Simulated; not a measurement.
**C₂H₄BClO: inputs that go wrong**

3 inputs were typed for C₂H₄BClO. Each is run as it stands; the log then has to tell whether the result can be used.

The runs use an electronic-structure code, Gaussian basis; the settings change from run to run.

### Step 1. The relaxed structure

An earlier PBE0-D4 in a triple-zeta def2 set relaxation fixed the geometry.

9 atoms, charge 0, spin multiplicity 1.

Atoms are counted from 1 here; the program's logs count them from 0.

Bond lengths: B1–C2 1.554 Å, B1–Cl3 1.946 Å, B1–H6 1.196 Å, B1–H7 1.195 Å, C2–C4 1.442 Å, C2–O5 1.287 Å, C4–O5 1.481 Å, C4–H8 1.084 Å, C4–H9 1.082 Å. Angles: C2–B1–Cl3 80.8°, C2–B1–H6 114.3°, C2–B1–H7 114.4°, Cl3–B1–H6 109.9°, Cl3–B1–H7 110.8°, H6–B1–H7 119.8°, B1–C2–C4 154.9°, B1–C2–O5 139.4°, C4–C2–O5 65.4°, C2–C4–O5 52.2°, C2–C4–H8 119.7°, C2–C4–H9 119.5°, O5–C4–H8 113.8°, O5–C4–H9 113.6°, H8–C4–H9 118.7°, C2–O5–C4 62.4°.

### Step 2. Input 1

Contents of in.yaml:

```yaml
crystal:
  periodic: [false, false, false]
  atoms:
    - {symbol: B, position_ang: [0.331860, 0.120635, -1.412801]}
    - {symbol: C, position_ang: [-0.063436, 0.273336, 0.081985]}
    - {symbol: Cl, position_ang: [1.679638, -1.032711, -0.613887]}
    - {symbol: C, position_ang: [-0.627038, -0.164543, 1.335297]}
    - {symbol: O, position_ang: [-0.133162, -0.483717, -2.009163]}
    - {symbol: H, position_ang: [-0.433162, -0.533717, -2.059163]}
    - {symbol: H, position_ang: [0.834646, 1.093268, -1.892689]}
    - {symbol: H, position_ang: [-1.679269, -0.000278, 1.536594]}
    - {symbol: H, position_ang: [-0.086882, -0.880550, 1.941272]}
basis:
  gaussian: {orbitals: ANO-RCC-VTZP}
hamiltonian: {xc: {name: wPBEh}, pseudopotentials: {relativity: scalar}}
```

Command:

```sh
$ dft run in.yaml --threads 2 --pin off --events-out ev --progress --plain --max-ram 4352MiB
```

What it wrote:

```text
Functional definition: wPBEh
  name "wPBEh"
  cite "Heyd, Scuseria & Ernzerhof, J. Chem. Phys. 118, 8207 (2003) doi:10.1063/1.1564060"
  cite "Krukau, Vydrov, Izmaylov & Scuseria, J. Chem. Phys. 125, 224106 (2006) doi:10.1063/1.2404663"
  cite "Heyd & Scuseria, J. Chem. Phys. 120, 7274 (2004) doi:10.1063/1.1668634"
  cite "Ernzerhof & Perdew, J. Chem. Phys. 109, 3313 (1998) doi:10.1063/1.476928"
  cite "Perdew, Burke & Ernzerhof, Phys. Rev. Lett. 77, 3865 (1996) doi:10.1103/PhysRevLett.77.3865"
  parent pbe
  parameter a = 0.25
  parameter omega = 0.11/bohr
  exchange = wpbe_x - a*pbe_x_sr(omega) + a*exact_x_sr(omega)
  correlation = pbe_c
1524 factors; their error is unknown
104 factors; integrals over basis functions are off by at most 2.0e-6 eV
mean field evaluation 1: about -17292.9387 eV, gradient 1.3e2 eV
mean field evaluation 2: about -17205.4660 eV, gradient 2.1e2 eV
mean field evaluation 4: about -17311.0427 eV, gradient 4.2e1 eV
mean field evaluation 8: about -17315.7567 eV, gradient 4.1e-1 eV
mean field evaluation 16: about -17315.7904 eV, gradient 1.1e-3 eV
mean field -17315.79038691 eV, -636.3435596545 hartree, gradient 3.6e-5 eV, S^2 0.000000; 0 other end points of the search recorded, 0 dependent functions left out
reference -17315.79047233 eV, -636.3435627939 hartree; 23, 23 occupied and 187, 187 virtual orbitals, 1524 factors
Total energy: -17315.79047233 eV, -636.3435627939 hartree
Relativity: scalar
```

Wall time 7 s (2 threads of Arm Neoverse V2, shared host); peak memory 0.5 GiB.

**Diagnosis.** It ended without an error, which proves nothing about the input. One atom was put on top of another. The shortest distance is 0.31 Å (O5–H6), against 1.08 Å in the relaxed molecule. Its energy is no property of the relaxed molecule. Cure: restore the atom's position.

### Step 3. Input 2

Contents of in.yaml:

```yaml
crystal:
  periodic: [false, false, false]
  atoms:
    - {symbol: B, position_ang: [0.214484, -0.134856, -1.330763]}
    - {symbol: C, position_ang: [0.051163, -0.018459, -0.228176]}
    - {symbol: Cl, position_ang: [1.007379, -0.781914, -0.569738]}
    - {symbol: C, position_ang: [-0.504930, 0.165315, 1.333539]}
    - {symbol: O, position_ang: [0.089949, 1.132186, 1.219454]}
    - {symbol: H, position_ang: [-0.356421, -0.447316, -2.096232]}
    - {symbol: H, position_ang: [0.535964, 1.147062, -1.641934]}
    - {symbol: H, position_ang: [-1.485078, -0.175542, 1.711290]}
    - {symbol: H, position_ang: [-0.307085, -0.803042, 2.092520]}
basis:
  gaussian: {orbitals: aug-cc-pVTZ}
hamiltonian: {xc: {name: PBEsol}, dispersion: d3bj}
relax: {f_tol: 0.0001, max_steps: 1}
output: {forces: true}
```

The command is unchanged.

What it wrote:

```text
Functional definition: PBEsol
  name "PBEsol"
  cite "Perdew et al., Phys. Rev. Lett. 100, 136406 (2008) doi:10.1103/PhysRevLett.100.136406"
  cite "Perdew, Burke & Ernzerhof, Phys. Rev. Lett. 77, 3865 (1996) doi:10.1103/PhysRevLett.77.3865"
  parent pbesol
  exchange = pbesol_x
  correlation = pbesol_c
1448 factors; their error is unknown
mean field evaluation 1: about -17280.9516 eV, gradient 1.2e2 eV
mean field evaluation 2: about -17019.6114 eV, gradient 3.1e2 eV
mean field evaluation 4: about -17287.9373 eV, gradient 1.0e2 eV
mean field evaluation 8: about -17313.1611 eV, gradient 1.9e0 eV
mean field evaluation 16: about -17313.1262 eV, gradient 9.8e-3 eV
mean field -17313.12621521 eV, -636.2456531504 hartree, gradient 4.9e-5 eV, S^2 0.000000; 1 other end points of the search recorded, 0 dependent functions left out
the calculation of the forces begins
reference -17313.12628683 eV, -636.2456557825 hartree; 23, 23 occupied and 303, 303 virtual orbitals, 1448 factors
relax step   1: F+E_penalty+E_count = -17313.19861658 eV  Δ(F+E_penalty+E_count) = +0.000e0 eV  max|allowed force component| = 4.991e1 eV/Å  Δτ_max = 0.0000 Å  (55 SCF iters, accepted)
Error: geometry relaxation did not converge after 1 steps: max|allowed force component| = 4.99e1 eV/Å (threshold 1.0e-4). Raise `relax.max_steps` over both its present limit and 1, loosen `relax.f_tol`, or start from a geometry closer to equilibrium. Where this run's directory can be resumed (`checkpoint.write`), a resume goes on for up to `relax.max_steps` more
```

Run time: 8.5 s. Hardware: 2 threads of Arm Neoverse V2, shared host; peak memory 0.52 GiB.

What is wrong: It stopped unconverged. The relaxation is allowed too few steps for its threshold. The start was also shaken off the relaxed geometry, so there is far to go. Its coordinates are also moved off the relaxed structure. Fix: raise relax.max_steps.

### Step 4. Input 3

Contents of in.yaml:

```yaml
crystal:
  periodic: [true, true, true]
  atoms:
    - {symbol: B, position_ang: [0.331860, 0.120635, -1.412801]}
    - {symbol: C, position_ang: [-0.063436, 0.273336, 0.081985]}
    - {symbol: Cl, position_ang: [1.679638, -1.032711, -0.613887]}
    - {symbol: C, position_ang: [-0.627038, -0.164543, 1.335297]}
    - {symbol: O, position_ang: [0.132142, 1.078259, 1.066393]}
    - {symbol: H, position_ang: [-0.433162, -0.533717, -2.059163]}
    - {symbol: H, position_ang: [0.834646, 1.093268, -1.892689]}
    - {symbol: H, position_ang: [-1.679269, -0.000278, 1.536594]}
    - {symbol: H, position_ang: [-0.086882, -0.880550, 1.941272]}
basis:
  gaussian: {orbitals: def2-TZVPP}
hamiltonian: {xc: {name: SVWN5}}
scf: {lower_state_search: light}
```

Launched as before.

What it wrote:

```text
Error: YAML parse error: error: line 2 column 3: crystal: missing field `lattice` (a structure is typed as `lattice` and `atoms`, a molecule's as `atoms` in Å alone, or read from a run's directory, `checkpoint`)
 --> <input>:2:3
  |
1 | crystal:
2 |   periodic: [true, true, true]
  |   ^ crystal: missing field `lattice` (a structure is typed as `lattice` and `atoms`, a molecule's as `atoms` in Å alone, or read from a run's directory, `checkpoint`)
3 |   atoms:
4 |     - {symbol: B, position_ang: [0.331860, 0.120635, -1.412801]}
  |
```

It took 0.05 s on 2 threads of Arm Neoverse V2, shared host.

**Diagnosis.** Refused before any calculation. The molecule is marked periodic without a cell. Fix: set periodic to false, or give a lattice.

### Step 5. How the tries ended

```csv
input,level,ended,cause,time
1,wPBEh/ANO-RCC-VTZP,converged,one atom was put on top of another,7 s
2,PBEsol/aug-cc-pVTZ,not converged,the relaxation is allowed too few steps for its threshold,8.5 s
3,SVWN5/def2-TZVPP,refused,the molecule is marked periodic without a cell,0.05 s
```

1 converged, 1 not converged, 1 refused. A refusal costs next to no computing time. The dangerous case is the input that converges on a wrong geometry, charge, spin, basis or grid: often only a look at the input shows it.
